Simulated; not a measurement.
# C6H19N3OZr: one molecule under many settings, part 2 of 2

Gaussian basis; the settings change from run to run.

## Step 8: B97/x2c-TZVPPall

This run has a grid of angular degree 47.

Input file in.yaml:

```yaml
crystal:
  periodic: [false, false, false]
  atoms:
    - {symbol: C, position_ang: [-2.912253, -0.605313, -0.644215]}
    - {symbol: N, position_ang: [-1.564693, -1.024984, -0.347663]}
    - {symbol: C, position_ang: [-1.488903, -2.411071, 0.029048]}
    - {symbol: Zr, position_ang: [-0.082470, 0.351110, -0.639037]}
    - {symbol: O, position_ang: [-0.284726, 1.287260, -2.342905]}
    - {symbol: N, position_ang: [-0.142178, 1.604286, 0.974104]}
    - {symbol: C, position_ang: [-0.952149, 1.586703, 2.161904]}
    - {symbol: C, position_ang: [0.716229, 2.761267, 0.904956]}
    - {symbol: N, position_ang: [1.697013, -0.651321, -0.531980]}
    - {symbol: C, position_ang: [2.115439, -1.388251, -1.699211]}
    - {symbol: C, position_ang: [2.677293, -0.683364, 0.520308]}
    - {symbol: H, position_ang: [-3.574018, -0.706047, 0.229562]}
    - {symbol: H, position_ang: [-2.939189, 0.448412, -0.948224]}
    - {symbol: H, position_ang: [-3.357970, -1.189678, -1.463748]}
    - {symbol: H, position_ang: [-0.454087, -2.696516, 0.229924]}
    - {symbol: H, position_ang: [-2.077239, -2.617786, 0.936338]}
    - {symbol: H, position_ang: [-1.875801, -3.072934, -0.761734]}
    - {symbol: H, position_ang: [-0.396900, 1.875958, -3.081279]}
    - {symbol: H, position_ang: [-0.335365, 1.564520, 3.073638]}
    - {symbol: H, position_ang: [-1.594444, 0.703674, 2.172164]}
    - {symbol: H, position_ang: [-1.596725, 2.476892, 2.232897]}
    - {symbol: H, position_ang: [1.312648, 2.755742, -0.016575]}
    - {symbol: H, position_ang: [1.426331, 2.796125, 1.745322]}
    - {symbol: H, position_ang: [0.146874, 3.703289, 0.915545]}
    - {symbol: H, position_ang: [1.362670, -1.327505, -2.494347]}
    - {symbol: H, position_ang: [2.266785, -2.455647, -1.476938]}
    - {symbol: H, position_ang: [3.058451, -1.002547, -2.116363]}
    - {symbol: H, position_ang: [3.644095, -0.268835, 0.193501]}
    - {symbol: H, position_ang: [2.869753, -1.711102, 0.865204]}
    - {symbol: H, position_ang: [2.335531, -0.102335, 1.379803]}
basis:
  gaussian: {orbitals: x2c-TZVPPall, final_grid: {core_spheres: 20, valence_spheres: 16, degree: 47}}
hamiltonian: {xc: {name: B97}}
output: {forces: true}
```

The run is started by

```sh
> dft run in.yaml --threads 11 --pin off --events-out ev --progress --plain --max-ram 174080MiB --backend cuda --devices 0, --max-vram 75GiB
```

The log of the run, shortened:

```text
Functional definition: B97
  name "B97"
  cite "Becke, J. Chem. Phys. 107, 8554 (1997) doi:10.1063/1.475007"
[...]
      + integral(e_c_pw_opposite_spin*poly(b97_u_opposite, cos0, cos1, cos2))
3427 factors; their error is unknown
[...]
mean field -110974.69861469 eV, -4078.2449527373 hartree, gradient 3.0e-5 eV, S^2 0.000000; 0 other end points of the search recorded, 0 dependent functions left out
[...]
reference -110974.69866623 eV, -4078.2449546314 hartree; 62, 62 occupied and 593, 593 virtual orbitals, 3427 factors
Total energy: -110974.69866623 eV, -4078.2449546314 hartree
Relativity: scalar
Atom 0 at    -2.912253    -0.605313    -0.644215 Å, force    -0.302725     0.100584    -0.072680 eV/Å
Atom 1 at    -1.564693    -1.024984    -0.347663 Å, force     0.105745     0.071588    -0.009395 eV/Å
[...]
Atom 20 at    -1.596725     2.476892     2.232897 Å, force    -0.029367     0.023884     0.022157 eV/Å
Atom 21 at     1.312648     2.755742    -0.016575 Å, force     0.012772     0.018141    -0.005545 eV/Å
Atom 22 at     1.426331     2.796125     1.745322 Å, force     0.028214     0.019100     0.025275 eV/Å
Atom 23 at     0.146874     3.703289     0.915545 Å, force    -0.003088     0.042110     0.000861 eV/Å
Atom 24 at     1.362670    -1.327505    -2.494347 Å, force     0.001558    -0.009864    -0.021328 eV/Å
Atom 25 at     2.266785    -2.455647    -1.476938 Å, force     0.013618    -0.037508    -0.009580 eV/Å
Atom 26 at     3.058451    -1.002547    -2.116363 Å, force     0.030671    -0.003005    -0.027140 eV/Å
Atom 27 at     3.644095    -0.268835     0.193501 Å, force     0.040741     0.007588     0.009010 eV/Å
Atom 28 at     2.869753    -1.711102     0.865204 Å, force     0.020064    -0.028261     0.023953 eV/Å
Atom 29 at     2.335531    -0.102335     1.379803 Å, force     0.014046    -0.001693     0.022509 eV/Å
Dipole moment:    -0.013431     0.084268    -0.035508 e Å
```

It took 7.5 s on 1 × H100 with 11 threads of AMD EPYC 7R13, shared host.

Largest force 0.329 eV/Å, dipole 0.44 D.

## Step 9: SVWN5/def2-SVPD

Set apart from the defaults: multiplicity 3, finite nuclei, the search for lower states set to off.

in.yaml: that of step 8 with these lines changed.

```diff
@@ -34,4 +34,6 @@
 basis:
-  gaussian: {orbitals: x2c-TZVPPall, final_grid: {core_spheres: 20, valence_spheres: 16, degree: 47}}
-hamiltonian: {xc: {name: B97}}
+  gaussian: {orbitals: def2-SVPD, nuclear_model: gaussian}
+magnetization: {spin_polarized: true, initial_magnetization: 2}
+hamiltonian: {xc: {name: SVWN5}}
+scf: {lower_state_search: off}
 output: {forces: true}
```

Launched as before.

The log of the run, shortened:

```text
Functional definition: SVWN5
  name "SVWN5"
  cite "Dirac, Proc. Camb. Phil. Soc. 26, 376 (1930) doi:10.1017/S0305004100016108"
  cite "Slater, Phys. Rev. 81, 385 (1951) doi:10.1103/PhysRev.81.385"
  cite "Vosko, Wilk & Nusair, Can. J. Phys. 58, 1200 (1980) doi:10.1139/p80-159"
[...]
3218 factors; their error is unknown
[...]
mean field -14205.65792841 eV, -522.0482999284 hartree, gradient 2.9e-6 eV, S^2 2.001939; 0 other end points of the search recorded, 0 dependent functions left out
[...]
reference -14205.65801380 eV, -522.0483030661 hartree; 49, 47 occupied and 340, 342 virtual orbitals, 3218 factors
Total energy: -14205.65801380 eV, -522.0483030661 hartree
Atom 0 at    -2.912253    -0.605313    -0.644215 Å, force     0.795821    -0.067238     0.236684 eV/Å
Atom 1 at    -1.564693    -1.024984    -0.347663 Å, force    -1.592108    -0.951881     0.228591 eV/Å
[...]
Atom 22 at     1.426331     2.796125     1.745322 Å, force     0.389321    -0.071189     0.593786 eV/Å
Atom 23 at     0.146874     3.703289     0.915545 Å, force    -0.375488     0.428397     0.066718 eV/Å
Atom 24 at     1.362670    -1.327505    -2.494347 Å, force    -0.450433     0.043809    -0.397134 eV/Å
Atom 25 at     2.266785    -2.455647    -1.476938 Å, force     0.073351    -0.527308     0.246062 eV/Å
Atom 26 at     3.058451    -1.002547    -2.116363 Å, force     0.451567     0.208094    -0.082990 eV/Å
Atom 27 at     3.644095    -0.268835     0.193501 Å, force     0.391614     0.232374    -0.274333 eV/Å
Atom 28 at     2.869753    -1.711102     0.865204 Å, force     0.091903    -0.744974     0.108754 eV/Å
Atom 29 at     2.335531    -0.102335     1.379803 Å, force    -0.194205     0.340082     0.431091 eV/Å
Dipole moment:    -0.270197    -0.057968     0.230390 e Å
Checks for a lower state left out: stability, starts, cluster_reference, orbital_swaps, neighbouring_geometries, increment
```

Run time: 6 s. Hardware: 1 × H100 with 11 threads of AMD EPYC 7R13, shared host.

Largest force 1.986 eV/Å, dipole 1.73 D, ⟨S²⟩ 2.002.

## Step 10: RPBE/ANO-RCC-VTZP

This run has multiplicity 3, atoms shaken by 0.15 Å, relativity set to none.

Input file in.yaml:

```yaml
crystal:
  periodic: [false, false, false]
  atoms:
    - {symbol: C, position_ang: [-3.014874, -0.830743, -0.883974]}
    - {symbol: N, position_ang: [-1.416054, -1.011819, -0.631015]}
    - {symbol: C, position_ang: [-1.113632, -2.287626, 0.218549]}
    - {symbol: Zr, position_ang: [0.003446, 0.302021, -0.633292]}
    - {symbol: O, position_ang: [-0.043741, 1.149968, -2.425451]}
    - {symbol: N, position_ang: [-0.299751, 1.497709, 1.200734]}
    - {symbol: C, position_ang: [-0.863407, 1.506991, 2.123289]}
    - {symbol: C, position_ang: [0.828300, 3.069599, 0.965169]}
    - {symbol: N, position_ang: [1.578412, -0.592775, -0.414958]}
    - {symbol: C, position_ang: [1.921858, -1.405254, -1.727290]}
    - {symbol: C, position_ang: [2.727147, -0.853513, 0.823343]}
    - {symbol: H, position_ang: [-3.348129, -0.816906, 0.015679]}
    - {symbol: H, position_ang: [-2.706435, 0.382441, -1.184967]}
    - {symbol: H, position_ang: [-3.275950, -1.034362, -1.462848]}
    - {symbol: H, position_ang: [-0.829945, -2.548477, -0.004815]}
    - {symbol: H, position_ang: [-2.301740, -2.571500, 0.821537]}
    - {symbol: H, position_ang: [-2.168459, -2.981613, -0.714406]}
    - {symbol: H, position_ang: [-0.206790, 1.834507, -2.952090]}
    - {symbol: H, position_ang: [-0.381160, 1.435914, 3.085431]}
    - {symbol: H, position_ang: [-1.565989, 0.829598, 2.109842]}
    - {symbol: H, position_ang: [-1.650153, 2.238155, 2.273256]}
    - {symbol: H, position_ang: [1.147406, 2.876320, 0.067939]}
    - {symbol: H, position_ang: [1.441960, 2.889830, 1.620371]}
    - {symbol: H, position_ang: [0.064733, 3.954991, 0.911316]}
    - {symbol: H, position_ang: [1.435706, -1.525359, -2.614008]}
    - {symbol: H, position_ang: [2.258084, -2.571439, -1.163188]}
    - {symbol: H, position_ang: [2.791643, -1.061306, -2.115671]}
    - {symbol: H, position_ang: [3.972198, -0.189861, 0.210848]}
    - {symbol: H, position_ang: [2.935523, -1.548932, 0.960938]}
    - {symbol: H, position_ang: [2.047919, -0.005767, 1.445107]}
basis:
  gaussian: {orbitals: ANO-RCC-VTZP}
magnetization: {spin_polarized: true, initial_magnetization: 2}
hamiltonian: {xc: {name: RPBE}, pseudopotentials: {relativity: none}}
output: {forces: true}
```

The command is unchanged.

The log of the run, shortened:

```text
Functional definition: RPBE
  name "RPBE"
  cite "Hammer, Hansen & Nørskov, Phys. Rev. B 59, 7413 (1999) doi:10.1103/PhysRevB.59.7413"
  cite "Perdew, Burke & Ernzerhof, Phys. Rev. Lett. 77, 3865 (1996) doi:10.1103/PhysRevLett.77.3865"
[...]
3875 factors; their error is unknown
[...]
mean field -108084.45510010 eV, -3972.0304626535 hartree, gradient 3.5e-5 eV, S^2 2.006596; 6 other end points of the search recorded, 0 dependent functions left out
[...]
reference -108084.45525174 eV, -3972.0304682262 hartree; 63, 61 occupied and 571, 573 virtual orbitals, 3875 factors
WARN: the results are in doubt because the basis set is contracted for relativity, which is off
Total energy: -108084.45525174 eV, -3972.0304682262 hartree
Atom 0 at    -3.014874    -0.830743    -0.883974 Å, force    29.122592    23.210558    43.660027 eV/Å
Atom 1 at    -1.416054    -1.011819    -0.631015 Å, force    -0.859845    -3.698542     1.649231 eV/Å
[...]
Atom 21 at     1.147406     2.876320     0.067939 Å, force     2.233761    -0.974415    -5.293490 eV/Å
Atom 22 at     1.441960     2.889830     1.620371 Å, force     6.363986    -1.103753     7.510635 eV/Å
Atom 23 at     0.064733     3.954991     0.911316 Å, force     1.521432    -1.520770     0.720135 eV/Å
Atom 24 at     1.435706    -1.525359    -2.614008 Å, force    -3.502232    -0.286182    -1.768632 eV/Å
Atom 25 at     2.258084    -2.571439    -1.163188 Å, force    -1.204248     2.919142    -2.187105 eV/Å
Atom 26 at     2.791643    -1.061306    -2.115671 Å, force     3.508535     1.519650    -0.583536 eV/Å
Atom 27 at     3.972198    -0.189861     0.210848 Å, force    -3.366837    -1.683332     1.920613 eV/Å
Atom 28 at     2.935523    -1.548932     0.960938 Å, force     9.517677   -34.774949     7.280465 eV/Å
Atom 29 at     2.047919    -0.005767     1.445107 Å, force     2.681075    -2.792443    -0.530090 eV/Å
Dipole moment:     0.309790     0.454516     0.083146 e Å
In doubt: the basis set is contracted for relativity, which is off
```

Wall time 18 s (1 × H100 with 11 threads of AMD EPYC 7R13, shared host); peak host memory 2.2 GiB.

Largest force 237.158 eV/Å, dipole 2.67 D, ⟨S²⟩ 2.007. The log holds a warning on this run.

## Step 11: The runs in one table

```csv
level,charge,multiplicity,geometry,functions,energy (eV),time
B97M-V/def2-SVP,0,3,relaxed,266,-14317.858,13 s
LC-wPBE/def2-TZVPD,0,1,relaxed,584,-14331.091,6.5 s
B97M-V/def2-SVP,0,1,relaxed,266,-14322.328,9.5 s
B3LYP/def2-SVP,1,2,relaxed,266,-14324.410,17 s
HF/def2-TZVPD,0,1,shaken,584,-14239.033,3 s
PBEsol/def2-SVP,0,1,shaken,266,-14249.476,1.9 s
B97/x2c-TZVPPall,0,1,relaxed,655,-110974.699,7.5 s
SVWN5/def2-SVPD,0,3,relaxed,389,-14205.658,6 s
RPBE/ANO-RCC-VTZP,0,3,shaken,634,-108084.455,18 s
```

## Step 12: What came out

The summary covers parts 1 to 2.

| quantity | value |
| --- | --- |
| runs | 9 |
| quickest | PBEsol/def2-SVP, 1.9 s |
| slowest | RPBE/ANO-RCC-VTZP, 18 s |
| spread of total energies, same state and geometry | 96652.4 eV |
| dipole, same state and geometry | 0.44 to 0.62 D |

**Reading.** Run time spans a factor of 9, from PBEsol/def2-SVP to RPBE/ANO-RCC-VTZP. The jobs differ in tasks and options as well as level. The totals spread over 96652 eV; they can't be compared across methods or bases. Some of these runs are scalar-relativistic and others not, which shifts the totals of all-electron atoms past neon by eV; core potentials, where a basis has them, take the core out of the total altogether. At the PBE0-D4/def2-TZVP geometry and in the same state, runs without warnings or point charges leave forces up to 0.33 eV/Å (B97/x2c-TZVPPall). At that geometry and state the dipole changes by 39 % between the lowest and highest value.
